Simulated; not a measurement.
# DyCuTe2 (P3m1): further runs, part 2 of 2

The steps go on from the part before.

## (4) Single point, LDA+U, collinear spin, antiferromagnetic start

input.yaml reads:

```yaml
crystal:
  lattice:
    - [4.33956725, 0.0, 0.0]
    - [-2.16978362, 3.75817548, 0.0]
    - [0.0, 0.0, 6.88476895]
  atoms:
    - { symbol: Cu, position: [0.0, 0.0, 0.63470424], spin: 0.6 }
    - { symbol: Dy, position: [0.3333333333, 0.6666666667, 0.00878323], spin: -5.0 }
    - { symbol: Te, position: [0.0, 0.0, 0.25383289] }
    - { symbol: Te, position: [0.6666666667, 0.3333333333, 0.73267865] }
hamiltonian:
  xc: lda
  pseudopotentials: { kind: paw }
  hubbard:
    sites:
      - { species: Cu, l: d, u_eff: 4.0 }
      - { species: Dy, l: f, u_eff: 4.0 }
magnetization:
  spin_polarized: true
kpoints:
  mp_grid: { grid: [5, 5, 3] }
scf:
  occupations: { method: gaussian, width: 0.05 }
output:
  forces: true
  stress: true
  eigenvalues: true
```

Potentials or basis: built-in PAW.

On the command line:

```bash
$ dft run input.yaml --threads 2 --pin off --max-ram 5632MiB --backend cpu --events-out ev --progress --plain --runs-dir out
```

The log of the run:

```text
Warning: RAYON_NUM_THREADS=2 ignored (pool sized by the plan → 2); use --threads N
Cu: projections on atomic orbitals take those of the free atom [Ne] 3s2 3p6 3d10 4s1, of charge +0.00 (hamiltonian.pseudopotentials.projection_atoms); the dataset's partial waves leave at most 2.0e-6 of an orbital's norm unspanned inside its sphere
Dy: projections on atomic orbitals take those of the free atom [Kr 4d10] 4f10 5s2 5p6 5d0 6s2, of charge +0.00 (hamiltonian.pseudopotentials.projection_atoms); the dataset's partial waves leave at most 3.1e-4 of an orbital's norm unspanned inside its sphere
Te: projections on atomic orbitals take those of the free atom [Kr] 4d10 5s2 5p4, of charge +0.00 (hamiltonian.pseudopotentials.projection_atoms); the dataset's partial waves leave at most 7.8e-6 of an orbital's norm unspanned inside its sphere
Engine: dft, aarch64-unknown-linux-gnu
Pseudopotentials: kind: paw
Pseudopotential: Cu, paw, valence charge 19, recommended cutoff 420 eV (normal), Cu.paw
Pseudopotential: Dy, paw, valence charge 20, recommended cutoff 420 eV (normal), Dy.paw
Pseudopotential: Te, paw, valence charge 16, recommended cutoff 420 eV (normal), Te.paw
Functional definition: SPW92
  exchange = slater_x
  correlation = pw_c
Crystal: 4 atoms, lattice volume = 112.283 Å³
Basis set: ecut = 420 eV, 2213 PW (Γ)
Bands: 46, of which v1, the nominal top of the filled ones, is band 36 counted from 1 (35 counted from 0)
Symmetry: 6 space group operations
Space group: P3m1 (ITA 156), of the structure as read, at distance tolerance 4.8e-5 Å
Magnetic group: BNS 156.49 (UNI 1279), of the structure as read, at distance tolerance 4.8e-5 Å
k-points: 12 of 75 (time reversal used)
Non-local potential: Cu, projectors of the file, l = 0: 3, l = 1: 2, l = 2: 3, l = 3: 1
Non-local potential: Dy, projectors of the file, l = 0: 3, l = 1: 2, l = 2: 2, l = 3: 3
Non-local potential: Te, projectors of the file, l = 0: 2, l = 1: 2, l = 2: 2, l = 3: 2
PAW form: soft (Blöchl's): semilocal exchange-correlation on the pseudo side does not see the compensation charge
PAW frozen core: Cu, regenerated for the run's functional, and the local potential with it (the file was generated under x = pbe(κ = 0.804, μ = 0.2195149727645171), c = pbe(β = 0.06672455060314922))
PAW frozen core: Dy, regenerated for the run's functional, and the local potential with it (the file was generated under x = pbe(κ = 0.804, μ = 0.2195149727645171), c = pbe(β = 0.06672455060314922))
PAW frozen core: Te, regenerated for the run's functional, and the local potential with it (the file was generated under x = pbe(κ = 0.804, μ = 0.2195149727645171), c = pbe(β = 0.06672455060314922))
PAW one-centre angular grid: Cu, 590 points (default); XC on 64 Gauss nodes
PAW one-centre angular grid: Dy, 590 points (default); XC on 64 Gauss nodes
PAW one-centre angular grid: Te, 590 points (default); XC on 64 Gauss nodes
Initial density: superposition of atomic densities (chi_scale 0.1, normalization cell, long waves kept (reshape's long-wave potential 0.05 eV rms))
Starting moments: Σ|m| = 5.6 μB on 2 of 4 sites
Initial wavefunctions: pseudopotential atomic-orbital guess
Functional: x = slater, c = lda
SCF iter   1: F=—  HF=-30606.272486 eV  |F-HF|=—  |Δ(HF+E_count)|=         —  Δρ=1.70e-1 (↑1.27e-1 ↓1.70e-1)  dr2=1.14e2  dr2_m=5.83e-1  M=-4.137 μB ∫|m|=5.405 μB  β_m=0.30  ethr=3.10e-3  ⟨swp⟩=6.8  Hψ=4817  notcnv=0  defer=2
Mixer restart at iter 1: flushing history
preconditioner: auto → Kerker (q_TF=auto, 2.528 Å⁻¹)  [metal: Δε(μ)=0.004 eV  Ē_g=6.144 eV  σ=0.050 eV  W_gap=0.04  n_scr=34 (ndim 8)  ℏωp=20.7 eV  f_vac=0.045  D(μ)=44.22/eV (n_scr^D=1116)]
spin=Collinear: Kerker preconditioning applied to the charge; magnetization (m = ρ↑ − ρ↓) channel mixes plain (no charge-response kernel on spin).
SCF iter   2: F=—  HF=-30604.557604 eV  |F-HF|=—  |Δ(HF+E_count)|=    1.71e0  Δρ=6.97e-2 (↑5.92e-2 ↓6.97e-2)  dr2=1.06e1  dr2_m=1.24e-1  M=-4.670 μB ∫|m|=4.743 μB  β_m=0.26  ethr=3.10e-3  ⟨swp⟩=4.0  Hψ=3107  notcnv=0  defer=54
[... 85 lines left out ...]
SCF iter   3: F=-30602.780982 eV  HF=-30602.780982 eV  |F-HF|=3.29e-8  |Δ(HF+E_count)|=   1.88e-5  Δρ=3.23e-6 (↑3.23e-6 ↓1.94e-6)  dr2=3.05e-8  dr2_m=1.41e-9  M=-4.920 μB ∫|m|=4.973 μB  ethr=1.41e-10  ⟨swp⟩=2.2  Hψ=9986  notcnv=0
an SCF along what the orbitals of the run's state read of its open shells (or to have them read: on a GPU, or by another smearing), with 5 of the crystal's symmetry operations given up (38 k-points in place of 12), reached no lower state that the run goes on to. This is no proof of a minimum
SCF converged after 2 iterations
Stability not told: the SCF's own minimisation came to no verdict on its close; the lowest value that the minimisation read is 3.8e-3 (residual 7.3e-3): no lower mode is shown, and none is ruled out
Magnetization: -4.9200 μB (33.0400 up, 37.9600 down)
Absolute magnetization: 4.9723 μB (∫|ρ↑−ρ↓|, with the PAW one-centre terms)
Spin contamination: 0.0220 ħ² per cell (⟨S²⟩ above its minimum at these occupations)
Per-site moments (μB) at R_I (Å): [(0.000579518823248298, 1.0702982911208507), (-4.887634945716945, 1.2459700559909344), (0.00894002781779697, 1.0816621383251406), (0.0046753862210493526, 1.0702982911208507)]
Free energy (F): -30602.780982 eV
Harris-Foulkes:  -30602.780982 eV  (|F-HF|=9.75e-10)
Internal energy: -30602.777738 eV  (E = F + TS)
E sigma→0 (E₀):  -30602.779360 eV
Entropy (-TS):   -0.003244 eV (-0.811 meV/atom)
Fermi energy:    9.740401 eV
--- Per-component energies (eV) ---
  E_band       = -1063.154507
  E_kinetic    = 1037.801042
  E_local      = -11973.145903  (includes V_loc(G=0)·N_el)
  E_nonlocal   = 564.066624
  E_hartree    = 5723.035367
  E_xc         = -519.977339
  E_vxc        = -537.400406  (∫ρ·V_xc dr)
  E_hubbard    = 0.633236  (on-site DFT+U / exact-exchange correction)
  E_vhub       = -36.794460  (the Hubbard potential's part of the band-sum identity)
  E_paw        = -17312.080963  (= ΣΔE_a)
  E_vpaw       = -1563.751243  (= ΣTr[D̂ρ^β])
  E_aug_tail   = -0.000175  (compensation charges beyond the density's cutoff)
  E_ewald      = -8126.491130
  E_core_change = 3.381503  (= ΣΔE_core)
  E_smearing   = -0.003244  (= −TS)
  E_closure    = -0.000000  (closes the sum)
  Σ components = -30602.780982   (vs F -30602.780982, Δ=0.00e0)
--- Forces (eV/Å), atoms counted from 1 ---
  atom   1  Cu     0.00971588     0.00543999    -0.09233306
  atom   2  Dy     0.00472436     0.00272025    -0.02908134
  atom   3  Te    -0.00125637    -0.00058876     0.00495701
  atom   4  Te    -0.01318209    -0.00757061     0.11645178
  max |Σ_I F_I| component: 5.60e-6 eV/Å
--- Stress (GPa, compression-positive) ---
       -3.287398       0.098054       0.003347
        0.097998      -3.393774       0.004274
        0.003357       0.004297      -3.411959
  P = ⅓ Tr σ = -3.3644 GPa (-33.644 kbar)
--- Band table (eV; the first three rows and the last of 76) ---
  k-point 0 ↑: bands = ["-100.9802", "-58.8427", "-58.8411", "-58.8057", "-36.2468", "-26.8015", "-26.8012", "-26.7519", "-26.7505", "-26.7345", "-26.0473", "-26.0386", "-26.0343", "-25.9999", "-25.9998", "-12.5088", "-12.4535", "-12.4361", "-2.1918", "-0.6999", "5.0848", "5.1046", "5.1104", "5.7499", "5.8122", "5.8164", "6.2499", "6.3620", "8.1729", "8.1825", "9.3682", "9.6379", "9.8052", "10.3482", "10.4619", "10.5511", "10.8040", "10.9288", "11.3862", "11.8953", "11.9782", "11.9889", "13.3415", "13.3525", "13.5366", "15.8939"]
  k-point 1 ↑: bands = ["-100.9801", "-58.8427", "-58.8411", "-58.8057", "-36.2467", "-26.8015", "-26.8012", "-26.7519", "-26.7505", "-26.7345", "-26.0473", "-26.0386", "-26.0343", "-25.9999", "-25.9998", "-12.5091", "-12.4536", "-12.4361", "-2.0756", "-0.8975", "5.0966", "5.1049", "5.1070", "5.8070", "5.8117", "6.2441", "6.3637", "6.4057", "8.3730", "8.3867", "8.4132", "9.1750", "9.4339", "10.1381", "10.3769", "10.4577", "10.7180", "10.8690", "11.3989", "11.9099", "11.9200", "12.9167", "14.0808", "14.0917", "14.5571", "15.8210"]
  k-point 2 ↑: bands = ["-100.9801", "-58.8427", "-58.8411", "-58.8057", "-36.2460", "-26.8016", "-26.8009", "-26.7520", "-26.7505", "-26.7343", "-26.0471", "-26.0385", "-26.0343", "-25.9998", "-25.9993", "-12.5070", "-12.4762", "-12.4524", "-1.9554", "-0.6606", "4.9607", "5.1920", "5.3823", "5.7605", "5.8095", "5.9036", "6.2552", "6.3523", "7.3584", "8.1135", "8.1412", "9.1144", "9.2967", "9.8927", "10.4012", "10.4616", "10.7146", "10.8107", "11.3733", "12.1116", "12.6739", "13.3527", "13.7124", "14.1861", "14.9317", "16.0560"]
  k-point 37 ↓: bands = ["-100.9807", "-58.8437", "-58.8409", "-58.8062", "-38.2795", "-26.8005", "-26.7998", "-26.7506", "-26.7490", "-26.7321", "-26.0439", "-26.0367", "-26.0311", "-25.9972", "-25.9965", "-14.0458", "-13.9609", "-13.9067", "-1.6214", "-0.6423", "2.5090", "2.5194", "2.5299", "2.7082", "2.8129", "3.4549", "3.5384", "4.6915", "5.2066", "5.4525", "5.6185", "5.8191", "6.3180", "6.7624", "7.4429", "7.8550", "8.3501", "8.7149", "11.4863", "11.9306", "12.6807", "13.1647", "13.7691", "14.1935", "15.5048", "15.7076"]
Occupation matrices written to <dir>
```

Run time: 12 min. Hardware: 2 threads of Arm Neoverse V1, shared host; peak memory 1.3 GiB.

What came out:

- Free energy: -30602.7810 eV
- Pressure: -3.4 GPa
- Band gap on the k mesh: none (metal or under the smearing width)
- Net moment: -4.92 μB per cell
- Absolute moment: 4.97 μB per cell
- Site moments: Cu +0.00; Dy -4.89; Te +0.01, +0.00 μB

Eigenvalues of the final occupation matrices:
| site | spin | trace | eigenvalues |
| --- | --- | --- | --- |
| site 1 | 1 | 4.94 | 0.98 0.98 0.99 0.99 0.99 |
| site 1 | 2 | 4.94 | 0.98 0.99 0.99 0.99 0.99 |
| site 2 | 1 | 2.18 | 0.00 0.01 0.01 0.03 0.12 1.00 1.00 |
| site 2 | 2 | 6.98 | 1.00 1.00 1.00 1.00 1.00 1.00 1.00 |

Caveat: the magnetic or orbital state may not be the lowest; spin-orbit coupling is left out, which moves the levels of the heavy elements; a cell with one magnetic atom can't hold antiferromagnetic order, which such compounds often take; the PAW data sets come from PBE, with cores solved anew for the run's functional, which leaves a small shift of forces and pressure. The state reached can hang on the start; a lower one may exist.
